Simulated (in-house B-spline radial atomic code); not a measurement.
# Pu⁸³⁺: binding energies from hole states

How much more does a second hole in Pu⁸³⁺ cost because of the first?

Program: in-house B-spline radial atomic code version 1. Level of theory: Dirac-Hartree-Fock, average of configuration, Fermi nucleus, basis-set limit. These are calculated values, not measurements, unless marked.

### Step 1. The atom as given

```
element       : plutonium (Z = 94)
charge        : +83
electrons     : 11
configuration : [Ne] 3s1
Hamiltonian   : Dirac-Coulomb
nucleus       : Fermi, rms radius 5.895 fm
```

The outer shells:

[Ne] 3s1
```
[Ne] core
3s [↑ ]
```

The boxes draw the filling by Hund's rule, which heavy ions in jj coupling don't follow; these runs average over all states of the configuration.

Settings, as recorded:

```ini
Z = 94
electrons = 11.0
configuration = [Ne] 3s1
hamiltonian = dirac
method = hf
spin_polarised = False
nucleus = fermi
rms_radius = 5.8948
mass_number = 244
atomic_mass = 244.064204401
speed_of_light = 137.035999084
```

This reference run was done before. Its total energy is -19583.023229 hartree, and its levels are (the highest eight at most):

| orbital | occupation | energy (eV) | <r> (bohr) |
| --- | --- | --- | --- |
| 1s1/2 | 2 | -131352.7 | 0.01321 |
| 2s1/2 | 2 | -31429.6 | 0.05395 |
| 2p1/2 | 2 | -30704.7 | 0.04355 |
| 2p3/2 | 4 | -26307.6 | 0.05360 |
| 3s1/2 | 1 | -12870.4 | 0.1319 |

Single holes known from earlier runs (ΔSCF): 1s 131315.1 eV, 2s 31414.9 eV, 2p3/2 26303.8 eV, 3s 12870.3 eV.

### Step 2. The 1s and 3s holes

Changes to the settings of step 1:

```diff
@@ -1,4 +1,4 @@
 Z = 94
-electrons = 11.0
-configuration = [Ne] 3s1
+electrons = 9.0
+configuration = 1s1 2s2 2p6
 hamiltonian = dirac
```

Main fields of the result record, rounded:

```text
{
  "status": "converged",
  "scf [iteration, energy, orbital gradient]": [
    [1, -14245.3102562, 15.6],
    [2, -14273.693624, 0.529],
    [3, -14273.7046524, 0.259],
    [4, -14273.7072881, 0.127],
    [5, -14273.7081153, 0.0028],
    [6, -14273.7081157, 8.01e-06],
    [7, -14273.7081157, 3.07e-08]
  ],
  "energy [hartree]": {"total": -14273.7081157, "kinetic": 18576.2493711, "nuclear": -33521.6339014, "coulomb": 780.290753444, "exact_exchange": -108.614338876},
  "breit [hartree]": {"gaunt": 12.21985, "retardation": -1.378861, "frequency_dependence": -0.4570905},
  "qed [hartree]": {"self_energy": 21.23202, "uehling": -5.406053, "wichmann_kroll": 0.2949235},
  "total_with_corrections [hartree]": -14247.1776394,
  "orbitals [hartree, bohr; first row names the columns]": [
    ["name", "occ", "eps", "<r>"],
    ["1s1/2", 1.0, -4908.2715, 0.013182],
    ["2s1/2", 2.0, -1186.0933, 0.053433],
    ["2p1/2", 2.0, -1165.7681, 0.042913],
    ["2p3/2", 4.0, -997.50935, 0.052973]
  ],
  "sum_r [bohr^k]": {"-1": 356.7135, "1": 0.4177656, "2": 0.02543742},
  "energy_minus_base [hartree]": 5309.31511,
  "energy_minus_base_with_corrections [hartree]": 5279.98552
}
```

Wall time 0.19 s (1 thread, shared host).

energy_minus_base is the energy less that of the reference run.

Radial density 4πr²n(r) and radial functions P(r) = rR(r):

| r (bohr) | 4πr²n | 1s1/2 | 2p3/2 |
| --- | --- | --- | --- |
| 0.000779 | 10.46 | 2.5445 | 0.0154 |
| 0.00104 | 15.24 | 3.0706 | 0.0261 |
| 0.00139 | 21.84 | 3.6755 | 0.0444 |
| 0.00185 | 30.42 | 4.3395 | 0.0743 |
| 0.00247 | 41.26 | 5.0574 | 0.1242 |
| 0.00330 | 53.82 | 5.7811 | 0.2060 |
| 0.00440 | 66.59 | 6.4331 | 0.3360 |
| 0.00587 | 77.29 | 6.9170 | 0.5394 |
| 0.00783 | 83.13 | 7.1029 | 0.8464 |
| 0.0105 | 83.04 | 6.8518 | 1.2986 |
| 0.0139 | 80.96 | 6.1167 | 1.8811 |
| 0.0186 | 86.41 | 4.8764 | 2.6209 |
| 0.0248 | 107.7 | 3.3751 | 3.3899 |
| 0.0331 | 137.0 | 1.9281 | 3.9980 |
| 0.0442 | 144.8 | 0.8563 | 4.1664 |
| 0.0590 | 109.2 | 0.2766 | 3.6837 |
| 0.0787 | 51.95 | 0.0619 | 2.6212 |
| 0.105 | 13.47 | 0.0104 | 1.3958 |
| 0.140 | 1.590 | 0.0018 | 0.5064 |
| 0.187 | 0.06513 | 0.0003 | 0.1087 |

On the record's full grid the radial density has clear maxima near r = 0.0091, 0.038 bohr.

X-ray form factor of the spherical density:

| sinθ/λ (1/Å) | f (electrons) |
| --- | --- |
| 0 | 9.000 |
| 0.1 | 8.998 |
| 0.2 | 8.993 |
| 0.3 | 8.983 |
| 0.4 | 8.970 |
| 0.6 | 8.933 |
| 0.8 | 8.881 |
| 1 | 8.815 |
| 1.4 | 8.642 |
| 1.8 | 8.418 |
| 2.5 | 7.921 |
| 4 | 6.553 |
| 6 | 4.597 |

### Step 3. The 1s and 2s holes

Changes to the settings of step 2:

```diff
@@ -2,3 +2,3 @@
 electrons = 9.0
-configuration = 1s1 2s2 2p6
+configuration = 1s1 2s1 2p6 3s1
 hamiltonian = dirac
```

Results of the run:

```text
{
  "status": "converged",
  "scf [iteration, energy, orbital gradient]": [
    [1, -13550.310037, 298.0],
    [2, -13069.7933661, 111.0],
    [3, -13558.6340711, 19.5],
    [4, -13573.6924383, 10.5],
    [5, -13578.6717562, 5.97],
    [6, -13580.4625523, 2.85],
    [7, -13581.6889584, 1.66],
    [8, -13581.8446632, 0.673],
    [9, -13581.8441132, 0.375],
    [10, -13581.8464244, 0.106],
    [11, -13581.846457, 0.127],
    [12, -13581.8464994, 0.0246],
    [13, -13581.8465011, 0.00676],
    [14, -13581.8465013, 0.00137],
    [15, -13581.8465013, 0.000168],
    [16, -13581.8465014, 5.91e-05],
    [17, -13581.8465014, 9.19e-06],
    [18, -13581.8465014, 2.68e-06],
    [19, -13581.8465014, 6.76e-07]
  ],
  "energy [hartree]": {"total": -13581.8465013, "kinetic": 17523.1606278, "nuclear": -31712.9106332, "coulomb": 688.132739699, "exact_exchange": -80.2292357034},
  "breit [hartree]": {"gaunt": 10.18698, "retardation": -1.329029, "frequency_dependence": -0.2279513},
  "qed [hartree]": {"self_energy": 19.26356, "uehling": -4.950259, "wichmann_kroll": 0.2712026},
  "total_with_corrections [hartree]": -13558.6079639,
  "orbitals [hartree, bohr; first row names the columns]": [
    ["name", "occ", "eps", "<r>"],
    ["1s1/2", 1.0, -4603.3118, 0.012989],
    ["2s1/2", 1.0, -1438.9348, 0.050401],
    ["2p1/2", 2.0, -1173.4837, 0.04276],
    ["2p3/2", 4.0, -1003.8752, 0.05279],
    ["3s1/2", 1.0, -569.22821, 0.13257]
  ],
  "sum_r [bohr^k]": {"-1": 337.4628, "1": 0.4926381, "2": 0.04115245},
  "energy_minus_base [hartree]": 6001.17673,
  "energy_minus_base_with_corrections [hartree]": 5968.5552
}
```

It took 0.51 s on 1 thread, shared host.

### Step 4. The 2p3/2 and 3s holes

In configurations, a minus sign after the shell means j = l − 1/2 and a plus sign j = l + 1/2; the count of electrons follows.

Changes to the settings of step 3:

```diff
@@ -2,3 +2,3 @@
 electrons = 9.0
-configuration = 1s1 2s1 2p6 3s1
+configuration = 1s2 2s2 2p-2 2p+3
 hamiltonian = dirac
```

Results of the run:

```text
{
  "status": "converged",
  "scf [iteration, energy, orbital gradient]": [
    [1, -18113.6794065, 11.7],
    [2, -18134.7355106, 0.196],
    [3, -18134.7431053, 0.0963],
    [4, -18134.7449229, 0.0472],
    [5, -18134.7454946, 0.0014],
    [6, -18134.7454949, 8.42e-06],
    [7, -18134.7454949, 2.6e-08]
  ],
  "energy [hartree]": {"total": -18134.7454949, "kinetic": 24110.9348338, "nuclear": -43019.7486559, "coulomb": 937.566015673, "exact_exchange": -163.497688473},
  "breit [hartree]": {"gaunt": 29.53188, "retardation": -2.283369, "frequency_dependence": -0.6491405},
  "qed [hartree]": {"self_energy": 34.75202, "uehling": -9.166467, "wichmann_kroll": 0.5001102},
  "total_with_corrections [hartree]": -18082.0305138,
  "orbitals [hartree, bohr; first row names the columns]": [
    ["name", "occ", "eps", "<r>"],
    ["1s1/2", 2.0, -4859.3818, 0.013207],
    ["2s1/2", 2.0, -1178.387, 0.05374],
    ["2p1/2", 2.0, -1155.0054, 0.043319],
    ["2p3/2", 3.0, -991.70962, 0.053283]
  ],
  "sum_r [bohr^k]": {"-1": 457.8268, "1": 0.3803792, "2": 0.02254987},
  "energy_minus_base [hartree]": 1448.27773,
  "energy_minus_base_with_corrections [hartree]": 1445.13265
}
```

Run time: 0.17 s. Hardware: 1 thread, shared host.

### Step 5. The 2s and 2p3/2 holes

Changes to the settings of step 4:

```diff
@@ -2,3 +2,3 @@
 electrons = 9.0
-configuration = 1s2 2s2 2p-2 2p+3
+configuration = 1s2 2s1 2p-2 2p+3 3s1
 hamiltonian = dirac
```

Results of the run:

```text
{
  "status": "converged",
  "scf [iteration, energy, orbital gradient]": [
    [1, -17424.7314194, 191.0],
    [2, -17046.729612, 64.9],
    [3, -17438.4049845, 7.1],
    [4, -17443.8687585, 4.89],
    [5, -17446.3302699, 1.84],
    [6, -17446.8782035, 1.24],
    [7, -17446.9354068, 0.145],
    [8, -17446.9371494, 0.0527],
    [9, -17446.9371558, 0.00198],
    [10, -17446.9371563, 0.00179],
    [11, -17446.9371563, 0.000329],
    [12, -17446.9371563, 0.00012],
    [13, -17446.9371563, 2.86e-05],
    [14, -17446.9371563, 1.03e-05],
    [15, -17446.9371563, 1.29e-06],
    [16, -17446.9371563, 1.98e-08]
  ],
  "energy [hartree]": {"total": -17446.9371563, "kinetic": 23066.4369564, "nuclear": -41219.8236291, "coulomb": 843.753657857, "exact_exchange": -137.304141499},
  "breit [hartree]": {"gaunt": 27.83743, "retardation": -2.174449, "frequency_dependence": -0.6728916},
  "qed [hartree]": {"self_energy": 33.02066, "uehling": -8.71719, "wichmann_kroll": 0.4767304},
  "total_with_corrections [hartree]": -17397.1385841,
  "orbitals [hartree, bohr; first row names the columns]": [
    ["name", "occ", "eps", "<r>"],
    ["1s1/2", 2.0, -4871.6825, 0.013208],
    ["2s1/2", 1.0, -1115.4477, 0.050431],
    ["2p1/2", 2.0, -1162.6832, 0.043163],
    ["2p3/2", 3.0, -998.06064, 0.053098],
    ["3s1/2", 1.0, -562.12646, 0.13326]
  ],
  "sum_r [bohr^k]": {"-1": 438.6698, "1": 0.4557297, "2": 0.03841884},
  "energy_minus_base [hartree]": 2136.08607,
  "energy_minus_base_with_corrections [hartree]": 2130.02458
}
```

Wall time 0.44 s (1 thread, shared host).

### Step 6. The 1s and 1s holes

Changes to the settings of step 5:

```diff
@@ -2,3 +2,3 @@
 electrons = 9.0
-configuration = 1s2 2s1 2p-2 2p+3 3s1
+configuration = 2s2 2p6 3s1
 hamiltonian = dirac
```

Results of the run:

```text
{
  "status": "converged",
  "scf [iteration, energy, orbital gradient]": [
    [1, -9823.93253007, 15.3],
    [2, -9860.08783134, 0.408],
    [3, -9860.10555659, 0.199],
    [4, -9860.1097653, 0.0971],
    [5, -9860.11107461, 0.00242],
    [6, -9860.1110755, 1.12e-05],
    [7, -9860.1110755, 5.33e-08]
  ],
  "energy [hartree]": {"total": -9860.1110755, "kinetic": 12580.5838624, "nuclear": -22991.2143472, "coulomb": 654.386971032, "exact_exchange": -103.867561734},
  "breit [hartree]": {"gaunt": 5.327817, "retardation": -0.08367047, "frequency_dependence": -0.0001334032},
  "qed [hartree]": {"self_energy": 7.902744, "uehling": -1.763555, "wichmann_kroll": 0.0955998},
  "total_with_corrections [hartree]": -9848.61042647,
  "orbitals [hartree, bohr; first row names the columns]": [
    ["name", "occ", "eps", "<r>"],
    ["2s1/2", 2.0, -1200.4731, 0.053026],
    ["2p1/2", 2.0, -1185.4001, 0.042367],
    ["2p3/2", 4.0, -1011.0223, 0.05247],
    ["3s1/2", 1.0, -493.75605, 0.1293]
  ],
  "sum_r [bohr^k]": {"-1": 244.6207, "1": 0.5299657, "2": 0.04395437},
  "energy_minus_base [hartree]": 9722.91215,
  "energy_minus_base_with_corrections [hartree]": 9678.55274
}
```

Run time: 0.19 s. Hardware: 1 thread, shared host.

### Step 7. Binding energies

| two holes | ΔSCF (eV) | less the two single holes (eV) |
| --- | --- | --- |
| 1s and 3s | 144473.8 | 288.41 |
| 1s and 2s | 163300.3 | 570.32 |
| 2p3/2 and 3s | 39409.6 | 235.58 |
| 2s and 2p3/2 | 58125.9 | 407.19 |
| 1s and 1s | 264573.9 | 1943.62 |

What this shows: Two holes cost more than the sum of each, because the second electron leaves a more charged ion. The excess runs from 235.6 eV (2p3/2 and 3s) to 1943.6 eV (1s and 1s); it tends to be largest where both holes are compact. Two partly filled shells share a symmetry and can mix in the average, which may lower the energy, in these hole states: 1s and 2s; 2s and 2p3/2; 1s; 2s. Values are for the free ion, measured from the vacuum level.
